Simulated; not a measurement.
# FePt3 (Pm-3m): equation of state, part 3 of 4

Aim: the bulk modulus of FePt3 (Pm-3m) from energies at several volumes around the relaxed one, with shape and atoms relaxed at each.

DFT PBE, scalar-relativistic, plane waves, PAW. The steps go on from the part before.

## (4) Volume × 0.960

Contents of input.yaml:

```yaml
crystal:
  lattice:
    - [0.0, 3.8557124727, 3.8557124727]
    - [0.0, -3.8557124727, 3.8557124727]
    - [3.8456014716, 0.0, 0.0]
  atoms:
    - { symbol: Fe, position: [0.0, 0.0, 0.0], spin: 3.6 }
    - { symbol: Pt, position: [0.5, 0.0, 0.0] }
    - { symbol: Pt, position: [0.2500000026, 0.2500000026, 0.5] }
    - { symbol: Pt, position: [0.2500000026, -0.2500000026, 0.5] }
    - { symbol: Fe, position: [0.5, 0.5, 0.0], spin: -3.6 }
    - { symbol: Pt, position: [1.0, 0.5, 0.0] }
    - { symbol: Pt, position: [0.7499999974, 0.7499999974, 0.5] }
    - { symbol: Pt, position: [0.7499999974, 0.2500000026, 0.5] }
basis:
  ecutwfc: 420
  ecutrho_ratio: 4
kpoints:
  mp_grid: { grid: [8, 8, 10] }
hamiltonian:
  xc: pbe
scf:
  occupations: { method: gaussian, width: 0.05 }
output:
  forces: true
  stress: true
  eigenvalues: true
  populations: true
magnetization:
  spin_polarized: true
relax:
  f_tol: 0.01
  max_steps: 40
  cell: { stress_tol: 0.1, fix: [volume] }
```

Launch:

```bash
> dft run input.yaml --threads 4 --pin off --max-ram 10240MiB --backend cpu --events-out ev --progress --plain --runs-dir out
```

The log of the run:

```text
Warning: RAYON_NUM_THREADS=4 ignored (pool sized by the plan → 4); use --threads N
Engine: dft, aarch64-unknown-linux-gnu
Pseudopotentials: kind: paw
Pseudopotential: Fe, paw, valence charge 16, recommended cutoff 420 eV (normal), Fe.paw
Pseudopotential: Pt, paw, valence charge 18, recommended cutoff 420 eV (normal), Pt.paw
Functional definition: PBE
  parameter kappa = 0.804
  parameter beta = 0.06672455060314922
  exchange = pbe_x(kappa = kappa, mu = beta*pi^2/3)
  correlation = pbe_c(beta = beta)
Crystal: 8 atoms, lattice volume = 114.341 Å³
Basis set: ecut = 420 eV, 2241 PW (Γ), exchange–correlation on 80×80×54 points (8 copies of the dense FFT grid, shifted against one another)
Bands: 89, of which v1, the nominal top of the filled ones, is band 70 counted from 1 (69 counted from 0)
Symmetry: 16 space group operations
Space group: P4/mmm (ITA 123), of the structure as read, at distance tolerance 4.9e-5 Å
Magnetic group: BNS 123.349 (UNI 1009), of the structure as read, at distance tolerance 4.9e-5 Å
k-points: 90 of 640
Non-local potential: Fe, projectors of the file, l = 0: 3, l = 1: 2, l = 2: 3, l = 3: 1
Non-local potential: Pt, projectors of the file, l = 0: 3, l = 1: 2, l = 2: 2, l = 3: 1
PAW form: soft (Blöchl's): semilocal exchange-correlation on the pseudo side does not see the compensation charge
PAW one-centre angular grid: Fe, 590 points (default); XC on 64 Gauss nodes
PAW one-centre angular grid: Pt, 590 points (default); XC on 64 Gauss nodes
Initial density: superposition of atomic densities (chi_scale 0.1, normalization cell)
Starting moments: Σ|m| = 7.2 μB on 2 of 8 sites
Starting magnetic order: antiferromagnet; a translation exchanges its spin sublattices: spin-degenerate at every k-point
Initial wavefunctions: pseudopotential atomic-orbital guess
Functional: x = pbe(κ = 0.804, μ = 0.2195149727645171), c = pbe(β = 0.06672455060314922)
WARN: the translation (0.5, 0.5, 0) carries every atom to within crystal.symmetry.tolerance of an atom of its element with the starting moment reversed, but both spin channels are solved: site 6 translated lies 7.35e-9 (fractional; 4.01e-8 Å) from site 2 (counted from 0 in this solve's list of atoms, which can differ from the deck's where the deck declares a space group, asks for a supercell or sets defects), and one channel is solved only where every such distance is under 5.68e-14 (fractional). A two-channel solve makes about twice the Hamiltonian applications of a one-channel solve. Where the deck types every atom, coordinates typed digit for digit as the partner's plus the translation, between 0 and 1 (0.2553 and 0.7553), lie under that distance; relaxed ones, or ones converted from Cartesian, may not. crystal.symmetry.spin_inversion_symmetry: false solves both channels without this notice (see the input reference for what else it changes)
SCF iter   1: F=—  HF=-84102.596699 eV  |F-HF|=—  |Δ(HF+E_count)|=         —  Δρ=5.10e-2 (↑5.10e-2 ↓5.10e-2)  dr2=1.31e1  dr2_m=7.58e-2  M=0.000 μB ∫|m|=6.968 μB  β_m=0.30  ethr=3.10e-3  ⟨swp⟩=5.3  Hψ=51285  notcnv=0  defer=281
Mixer restart at iter 1: flushing history
preconditioner: auto → Kerker (q_TF=auto, 2.822 Å⁻¹)  [metal: Δε(μ)=0.004 eV  Ē_g=9.023 eV  σ=0.050 eV  W_gap=0.04  n_scr=38 (ndim 8)  ℏωp=30.3 eV  f_vac=0.000  D(μ)=5.58/eV (n_scr^D=46)]
spin=Collinear: Kerker preconditioning applied to the charge; magnetization (m = ρ↑ − ρ↓) channel mixes plain (no charge-response kernel on spin).
SCF iter   2: F=—  HF=-84101.381507 eV  |F-HF|=—  |Δ(HF+E_count)|=    1.22e0  Δρ=3.28e-2 (↑3.28e-2 ↓3.28e-2)  dr2=5.36e0  dr2_m=3.67e-2  M=-0.000 μB ∫|m|=6.986 μB  β_m=0.54  ethr=3.10e-3  ⟨swp⟩=2.0  Hψ=19820  notcnv=0  defer=2072
SCF iter   3: F=—  HF=-84100.618840 eV  |F-HF|=—  |Δ(HF+E_count)|=   7.63e-1  Δρ=6.34e-3 (↑6.34e-3 ↓6.34e-3)  dr2=1.47e-1  dr2_m=2.56e-3  M=-0.000 μB ∫|m|=6.978 μB  β_m=0.67  ethr=3.10e-3  ⟨swp⟩=2.1  Hψ=23988  notcnv=0  defer=2072
SCF iter   4: F=—  HF=-84100.642772 eV  |F-HF|=—  |Δ(HF+E_count)|=         —  Δρ=3.65e-3 (↑3.65e-3 ↓3.65e-3)  dr2=3.01e-2  dr2_m=5.75e-4  M=-0.000 μB ∫|m|=6.998 μB  β_m=0.67  ethr=1.05e-4  ⟨swp⟩=2.2  Hψ=23471  notcnv=0  defer=2028
Mixer restart at iter 4: flushing history
SCF iter   5: F=—  HF=-84100.640982 eV  |F-HF|=—  |Δ(HF+E_count)|=   1.79e-3  Δρ=1.94e-3 (↑1.94e-3 ↓1.94e-3)  dr2=2.25e-2  dr2_m=1.63e-4  M=-0.000 μB ∫|m|=6.984 μB  β_m=0.63  ethr=2.15e-5  ⟨swp⟩=2.0  Hψ=28934  notcnv=0  defer=2028
SCF iter   6: F=—  HF=-84100.637143 eV  |F-HF|=—  |Δ(HF+E_count)|=   3.84e-3  Δρ=1.33e-3 (↑1.33e-3 ↓1.33e-3)  dr2=4.45e-3  dr2_m=1.72e-4  M=-0.000 μB ∫|m|=7.015 μB  β_m=0.68  ethr=1.60e-5  ⟨swp⟩=2.0  Hψ=28566  notcnv=0  defer=2028
SCF iter   7: F=—  HF=-84100.637379 eV  |F-HF|=—  |Δ(HF+E_count)|=   2.36e-4  Δρ=1.01e-3 (↑1.01e-3 ↓1.01e-3)  dr2=2.30e-3  dr2_m=2.91e-4  M=-0.000 μB ∫|m|=7.034 μB  β_m=0.84  ethr=3.18e-6  ⟨swp⟩=2.0  Hψ=20674  notcnv=0  defer=2028
SCF iter   8: F=—  HF=-84100.637656 eV  |F-HF|=—  |Δ(HF+E_count)|=   2.77e-4  Δρ=2.58e-4 (↑2.58e-4 ↓2.58e-4)  dr2=1.12e-4  dr2_m=5.06e-5  M=0.000 μB ∫|m|=7.038 μB  β_m=0.73  ethr=1.64e-6  ⟨swp⟩=2.0  Hψ=28084  notcnv=0  defer=2028
[... 2 lines left out ...]
SCF iter  11: F=—  HF=-84100.637571 eV  |F-HF|=—  |Δ(HF+E_count)|=   8.02e-7  Δρ=9.70e-6 (↑9.70e-6 ↓9.61e-6)  dr2=2.98e-7  dr2_m=3.30e-8  M=-0.000 μB ∫|m|=7.039 μB  β_m=0.95  ethr=8.97e-9  ⟨swp⟩=2.0  Hψ=19101  notcnv=0  defer=2028
SCF iter  12: F=—  HF=-84100.637571 eV  |F-HF|=—  |Δ(HF+E_count)|=   9.20e-9  Δρ=2.75e-6 (↑2.75e-6 ↓2.54e-6)  dr2=1.81e-8  dr2_m=3.28e-9  M=0.000 μB ∫|m|=7.039 μB  β_m=0.97  ethr=2.13e-10  ⟨swp⟩=2.1  Hψ=20667  notcnv=0  defer=2028
SCF iter  13: F=-84100.637571 eV  HF=-84100.637571 eV  |F-HF|=1.80e-8  |Δ(HF+E_count)|=  8.29e-10  Δρ=3.11e-6 (↑7.60e-7 ↓3.11e-6)  dr2=1.96e-8  dr2_m=1.73e-9  M=-0.000 μB ∫|m|=7.039 μB  ethr=1.29e-11  ⟨swp⟩=7.3  Hψ=61933  notcnv=0
SCF 1 converged in 13 iterations: F = -84100.637571 eV  dr2 = 1.96e-8
relax step   1: F+E_penalty+E_count = -84100.63757102 eV  Δ(F+E_penalty+E_count) = +0.000e0 eV  max|allowed force component| = 1.293e-5 eV/Å  Δτ_max = 0.0000 Å  P = +10.300 GPa  Ω = 114.341 Å³  fix = [volume]  reactions: volume +10.300 GPa  (13 SCF iters, dr2 threshold 1.00e-7 eV, accepted)
Initial density: handed on by an earlier stage of this run
Starting moments: Σ|m| = 7.2 μB on 2 of 8 sites; this step starts from the density that it was given
Initial wavefunctions: pseudopotential atomic-orbital guess (no wavefunctions were taken with the density)
the translation (0.5, 0.5, 0) carries every atom to within crystal.symmetry.tolerance of an atom of its element with the starting moment reversed, but both spin channels are solved: site 6 translated lies 7.35e-9 (fractional; 4.01e-8 Å) from site 2 (counted from 0 in this solve's list of atoms, which can differ from the deck's where the deck declares a space group, asks for a supercell or sets defects), and one channel is solved only where every such distance is under 5.68e-14 (fractional). A two-channel solve makes about twice the Hamiltonian applications of a one-channel solve. Where the deck types every atom, coordinates typed digit for digit as the partner's plus the translation, between 0 and 1 (0.2553 and 0.7553), lie under that distance; relaxed ones, or ones converted from Cartesian, may not. crystal.symmetry.spin_inversion_symmetry: false solves both channels without this notice (see the input reference for what else it changes)
iter 1 solved again at ethr=1.56e-8 eV; its pass at ethr=3.10e-3 eV (dr2=2.18e-5 eV) is discarded
SCF iter   1: F=—  HF=-84100.637570 eV  |F-HF|=—  |Δ(HF+E_count)|=         —  Δρ=7.35e-7 (↑6.31e-7 ↓7.35e-7)  dr2=1.27e-9  dr2_m=1.24e-10  M=0.000 μB ∫|m|=7.039 μB  β_m=0.65  ethr=1.56e-8  ⟨swp⟩=3.8  Hψ=100664  notcnv=0
preconditioner: auto → Kerker (q_TF=auto, 2.474 Å⁻¹)  [metal: Δε(μ)=0.007 eV  Ē_g=9.173 eV  σ=0.050 eV  W_gap=0.07  n_scr=30 (ndim 8)  ℏωp=30.3 eV  f_vac=0.000  D(μ)=6.28/eV (n_scr^D=62)]
spin=Collinear: Kerker preconditioning applied to the charge; magnetization (m = ρ↑ − ρ↓) channel mixes plain (no charge-response kernel on spin).
SCF iter   2: F=—  HF=-84100.637571 eV  |F-HF|=—  |Δ(HF+E_count)|=   8.90e-7  Δρ=4.98e-7 (↑4.98e-7 ↓3.08e-7)  dr2=4.24e-10  dr2_m=9.12e-11  M=0.000 μB ∫|m|=7.039 μB  β_m=0.55  ethr=1.00e-12  ⟨swp⟩=2.9  Hψ=35513  notcnv=0
SCF iter   3: F=—  HF=-84100.637571 eV  |F-HF|=—  |Δ(HF+E_count)|=  1.31e-10  Δρ=2.39e-7 (↑1.58e-7 ↓2.39e-7)  dr2=1.97e-10  dr2_m=1.16e-11  M=0.000 μB ∫|m|=7.039 μB  β_m=0.64  ethr=1.00e-12  ⟨swp⟩=2.0  Hψ=22614  notcnv=0
SCF iter   4: F=—  HF=-84100.637571 eV  |F-HF|=—  |Δ(HF+E_count)|=  1.46e-11  Δρ=9.43e-8 (↑7.11e-8 ↓9.43e-8)  dr2=3.62e-11  dr2_m=2.01e-12  M=0.000 μB ∫|m|=7.039 μB  β_m=0.80  ethr=1.00e-12  ⟨swp⟩=1.0  Hψ=16023  notcnv=0
SCF iter   5: F=—  HF=-84100.637571 eV  |F-HF|=—  |Δ(HF+E_count)|=  1.46e-11  Δρ=4.34e-7 (↑4.34e-7 ↓1.45e-7)  dr2=4.30e-10  dr2_m=4.33e-11  M=-0.000 μB ∫|m|=7.039 μB  β_m=0.90  ethr=1.00e-12  ⟨swp⟩=1.0  Hψ=16020  notcnv=0
SCF iter   6: F=-84100.637571 eV  HF=-84100.637571 eV  |F-HF|=1.16e-10  |Δ(HF+E_count)|=  4.37e-11  Δρ=2.04e-7 (↑2.04e-7 ↓1.50e-7)  dr2=1.10e-10  dr2_m=1.50e-11  M=-0.000 μB ∫|m|=7.039 μB  ethr=1.00e-12  ⟨swp⟩=1.8  Hψ=35479  notcnv=0
SCF 2 converged in 6 iterations: F = -84100.637571 eV  dr2 = 1.10e-10
relax step   2: F+E_penalty+E_count = -84100.63757103 eV  Δ(F+E_penalty+E_count) = -1.679e-8 eV  max|allowed force component| = 1.036e-6 eV/Å  Δτ_max = 0.0000 Å  P = +10.300 GPa  Ω = 114.341 Å³  fix = [volume]  reactions: volume +10.300 GPa  stress off target by 6.13e-3 GPa on what of the cell is left free  SCF on the basis re-selected at this cell (its energy is not comparable with the rows above)  (6 SCF iters)
basis re-selected at this cell: Δ(F+E_penalty+E_count) = -1.679e-8 eV, ΔP = +0.000 GPa vs the last step (what re-selecting the basis moved, of the pressure what is left beyond the Pulay correction that the steps carried, after the strain that the cell walked since its last selection, with what the two solves' SCF thresholds leave and, on support functions, any second-order correction that the steps lacked; it is no measure of the basis error at this ecutwfc). This SCF's stress stands 6.13e-3 GPa from its target on what of the cell is left free (relax.cell.stress_tol is 1.00e-1 GPa) and its largest allowed force component is 1.04e-6 eV/Å (relax.f_tol is 1.00e-2 eV/Å): within both
SCF converged after 6 iterations
Magnetization: -0.0000 μB (70.0000 up, 70.0000 down)
Absolute magnetization: 7.0487 μB (∫|ρ↑−ρ↓|, with the PAW one-centre terms)
Spin contamination: 4.0449 ħ² per cell (⟨S²⟩ above its minimum at these occupations)
Per-site moments (μB) at R_I (Å): [(3.240220150637842, 1.1231665573739984), (7.973863275357727e-9, 1.1231665515181963), (2.9566747957598664e-8, 1.1231665456623947), (2.9566747846231073e-8, 1.1231665456623947), (-3.24022075825005, 1.1231665456623945), (7.973864321655493e-9, 1.1231665515181963), (2.9566747886365655e-8, 1.1231665456623945), (2.9566747954124436e-8, 1.1231665456623947)]
Free energy (F): -84100.637571 eV
Harris-Foulkes:  -84100.637571 eV  (|F-HF|=1.16e-10)
Internal energy: -84100.629725 eV  (E = F + TS)
E sigma→0 (E₀):  -84100.633648 eV
Entropy (-TS):   -0.007846 eV (-0.981 meV/atom)
Fermi energy:    22.508512 eV
--- Per-component energies (eV) ---
  E_band       = -1216.537303
  E_kinetic    = 4522.605057
  E_local      = -13032.260224  (includes V_loc(G=0)·N_el)
  E_nonlocal   = 1642.937679
  E_hartree    = 5054.209806
  E_xc         = -1808.554237
  E_vxc        = -2123.490724  (∫ρ·V_xc dr)
  E_paw        = -59460.556766  (= ΣΔE_a)
  E_vpaw       = -2334.751936  (= ΣTr[D̂ρ^β])
  E_aug_tail   = 0.002856  (compensation charges beyond the density's cutoff)
  E_ewald      = -21019.013896
  E_smearing   = -0.007846  (= −TS)
  E_closure    = -0.000000  (closes the sum)
  Σ components = -84100.637571   (vs F -84100.637571, Δ=0.00e0)
--- Forces (eV/Å), atoms counted from 1 ---
  atom   1  Fe     0.00000000    -0.00000000    -0.00000000
  atom   2  Pt     0.00000000     0.00000000    -0.00000000
  atom   3  Pt     0.00000000    -0.00000000    -0.00000104
  atom   4  Pt    -0.00000000    -0.00000104     0.00000000
  atom   5  Fe    -0.00000000     0.00000000     0.00000000
  atom   6  Pt     0.00000000    -0.00000000     0.00000000
  atom   7  Pt    -0.00000000     0.00000000     0.00000104
  atom   8  Pt     0.00000000     0.00000104     0.00000000
  max |Σ_I F_I| component: 2.21e-28 eV/Å
--- Stress (GPa, compression-positive) ---
       10.305785      -0.000000      -0.000000
       -0.000000      10.296596       0.000000
       -0.000000       0.000000      10.296596
  P = ⅓ Tr σ = 10.2997 GPa (102.997 kbar)
--- Band table (eV; the first three rows and the last of 180) ---
  k-point 0 ↑: bands = ["-76.1820", "-76.1625", "-76.1625", "-76.1484", "-76.0994", "-76.0944", "-67.0219", "-63.3238", "-33.0775", "-33.0775", "-33.0163", "-30.5903", "-30.5903", "-30.5833", "-30.5830", "-30.5396", "-30.3815", "-30.3815", "-30.3662", "-30.3524", "-30.3376", "-30.3376", "-30.3025", "-30.3025", "-30.2556", "-30.2130", "-30.1963", "-30.1963", "-30.1942", "-29.4298", "-29.4283", "-29.4283", "12.3041", "15.0788", "15.8635", "15.8676", "16.0155", "16.0231", "16.0231", "16.3230", "16.3230", "17.1054", "17.2871", "17.5309", "17.5870", "17.9636", "17.9636", "18.2656", "18.2656", "18.3300", "19.0578", "19.0578", "19.1711", "19.3517", "19.7343", "19.7818", "19.7818", "19.8408", "20.6568", "20.7420", "20.7420", "20.8256", "21.2506", "21.4222", "21.9846", "22.3668", "22.6137", "23.0990", "23.1409", "23.1409", "23.1880", "23.3226", "23.3226", "24.1163", "24.1163", "24.1689", "24.2046", "24.5078", "24.5262", "24.5262", "31.2201", "31.2746", "32.5763", "33.3081", "33.4787", "33.4787", "33.4925", "33.5444", "33.8443"]
  k-point 1 ↑: bands = ["-76.1815", "-76.1625", "-76.1625", "-76.1484", "-76.0994", "-76.0948", "-67.0219", "-63.3238", "-33.0776", "-33.0776", "-33.0165", "-30.6048", "-30.5855", "-30.5855", "-30.5743", "-30.5398", "-30.4128", "-30.4128", "-30.3528", "-30.3445", "-30.3237", "-30.3237", "-30.2854", "-30.2854", "-30.2556", "-30.2130", "-30.2039", "-30.2009", "-30.2009", "-29.4297", "-29.4283", "-29.4283", "12.4389", "15.1677", "15.9000", "15.9755", "16.0598", "16.0827", "16.0827", "16.1992", "16.1992", "16.6177", "16.7227", "18.0088", "18.0088", "18.0948", "18.2094", "18.3729", "18.4846", "18.4846", "19.0513", "19.0513", "19.2010", "19.3345", "19.5263", "19.6691", "19.7425", "19.7425", "20.7985", "20.7985", "20.8477", "21.0214", "21.1554", "21.4611", "21.9929", "22.2793", "22.4122", "22.4122", "22.4861", "23.0994", "23.1871", "23.1871", "23.1919", "23.5528", "24.1889", "24.4412", "24.4697", "24.4697", "25.0232", "25.0232", "31.1388", "31.3722", "32.0619", "32.0619", "32.2669", "32.4890", "33.1655", "33.6288", "33.6288"]
  k-point 2 ↑: bands = ["-76.1802", "-76.1625", "-76.1625", "-76.1484", "-76.0994", "-76.0960", "-67.0219", "-63.3238", "-33.0777", "-33.0777", "-33.0170", "-30.6489", "-30.5723", "-30.5723", "-30.5501", "-30.5391", "-30.4565", "-30.4565", "-30.3538", "-30.3193", "-30.3193", "-30.3000", "-30.2555", "-30.2484", "-30.2484", "-30.2321", "-30.2130", "-30.2125", "-30.2125", "-29.4296", "-29.4283", "-29.4283", "12.8328", "15.4150", "15.8726", "15.8726", "15.9893", "16.0817", "16.0846", "16.2638", "16.2843", "16.3498", "16.3498", "18.1387", "18.1387", "18.3615", "18.7622", "18.8672", "18.9580", "18.9580", "19.0099", "19.0099", "19.0730", "19.3647", "19.4947", "19.5209", "19.7389", "19.7389", "20.7272", "20.7272", "20.8649", "20.9122", "21.5091", "21.6085", "21.6282", "21.6282", "22.0163", "22.0588", "22.1256", "22.2377", "22.9979", "22.9979", "23.1004", "23.2192", "24.1284", "24.2270", "24.2784", "24.2784", "26.3364", "26.3364", "30.3794", "30.3794", "30.8694", "30.8768", "30.9212", "31.4194", "33.4614", "33.4614", "33.9496"]
  k-point 89 ↓: bands = ["-76.1625", "-76.1625", "-76.1625", "-76.1625", "-76.0994", "-76.0994", "-67.0219", "-63.3238", "-33.0757", "-33.0757", "-33.0182", "-30.5624", "-30.5624", "-30.5307", "-30.5095", "-30.4169", "-30.4169", "-30.3890", "-30.3890", "-30.3879", "-30.3738", "-30.3736", "-30.3736", "-30.3408", "-30.2868", "-30.2260", "-30.2260", "-30.1971", "-30.1644", "-29.4362", "-29.4362", "-29.4275", "16.3301", "16.3301", "16.3335", "16.3401", "17.0051", "17.1495", "17.2553", "17.2553", "17.5373", "17.5373", "17.5869", "17.5927", "17.9660", "17.9674", "17.9976", "17.9976", "18.0688", "18.1050", "18.1050", "18.5541", "18.6522", "18.7084", "18.7084", "19.0996", "19.7843", "19.7907", "19.7997", "19.7997", "19.8321", "19.8321", "20.0971", "20.6904", "20.6966", "20.8657", "20.8657", "20.9574", "20.9574", "21.0893", "21.9730", "22.4388", "23.9638", "23.9638", "24.2022", "24.5541", "24.5658", "24.5658", "24.5855", "24.6282", "32.8876", "33.2663", "33.4119", "33.4119", "33.6073", "33.7165", "33.7165", "33.8495", "33.9867"]
--- Relaxed structure (1 steps of the walk, 1 accepted, 1 SCFs on fresh bases) ---
  F+E_penalty+E_count = -84100.63757103 eV   max|allowed force component| = 1.036e-6 eV/Å   (the final SCF, on the basis selected at the relaxed cell)
  cell:  # Å, volume = 114.3414 Å³
    - [0.0, 3.8557124727, 3.8557124727]
    - [0.0, -3.8557124727, 3.8557124727]
    - [3.8456014716, 0.0, 0.0]
  atoms:
    - { symbol: Fe, position: [0.0, 0.0, 0.0] }
    - { symbol: Pt, position: [0.5, 0.0, 0.0] }
    - { symbol: Pt, position: [0.2500000026, 0.2500000026, 0.49999999999999994] }
    - { symbol: Pt, position: [0.2500000026, -0.2500000026, 0.49999999999999994] }
    - { symbol: Fe, position: [0.5, 0.5, 0.0] }
    - { symbol: Pt, position: [0.9999999999999999, 0.4999999999999999, 0.0] }
    - { symbol: Pt, position: [0.7499999973999999, 0.7499999973999999, 0.49999999999999994] }
    - { symbol: Pt, position: [0.7499999973999999, 0.2500000026, 0.49999999999999994] }
--- Löwdin populations: 8 sites ---
  site symbol       q [e]    m [muB]
     0     Fe     15.4661     3.2297
     1     Pt     17.9497     0.0000
     2     Pt     17.9430     0.0000
     3     Pt     17.9430     0.0000
     4     Fe     15.4661    -3.2297
     5     Pt     17.9497     0.0000
     6     Pt     17.9430     0.0000
     7     Pt     17.9430     0.0000
  spilling = 0.009975 (of n_electrons = 140.000000)
```

It took 1.7 min on 4 threads of Arm Neoverse V1, shared host; peak memory 1.5 GiB.

Step by step:

| step | energy from step 1 (meV/atom) | largest force component (eV/Å) | pressure (GPa) | volume (Å³/atom) |
| --- | --- | --- | --- | --- |
| 1 | 0.0 | 0.000 | 10.30 | 14.293 |
| 2 | 0.0 | 0.000 | 10.30 | 14.293 |

Step 1 is the start. Step 2 repeats the geometry before it on a plane-wave basis chosen anew for the final cell, which leaves the energy as it was.

Result: volume 14.293 Å³/atom, pressure 10.30 GPa, a metal on this mesh, moments in the atoms' spheres Fe 3.24, -3.24 μB.

[end of part 3 of 4]
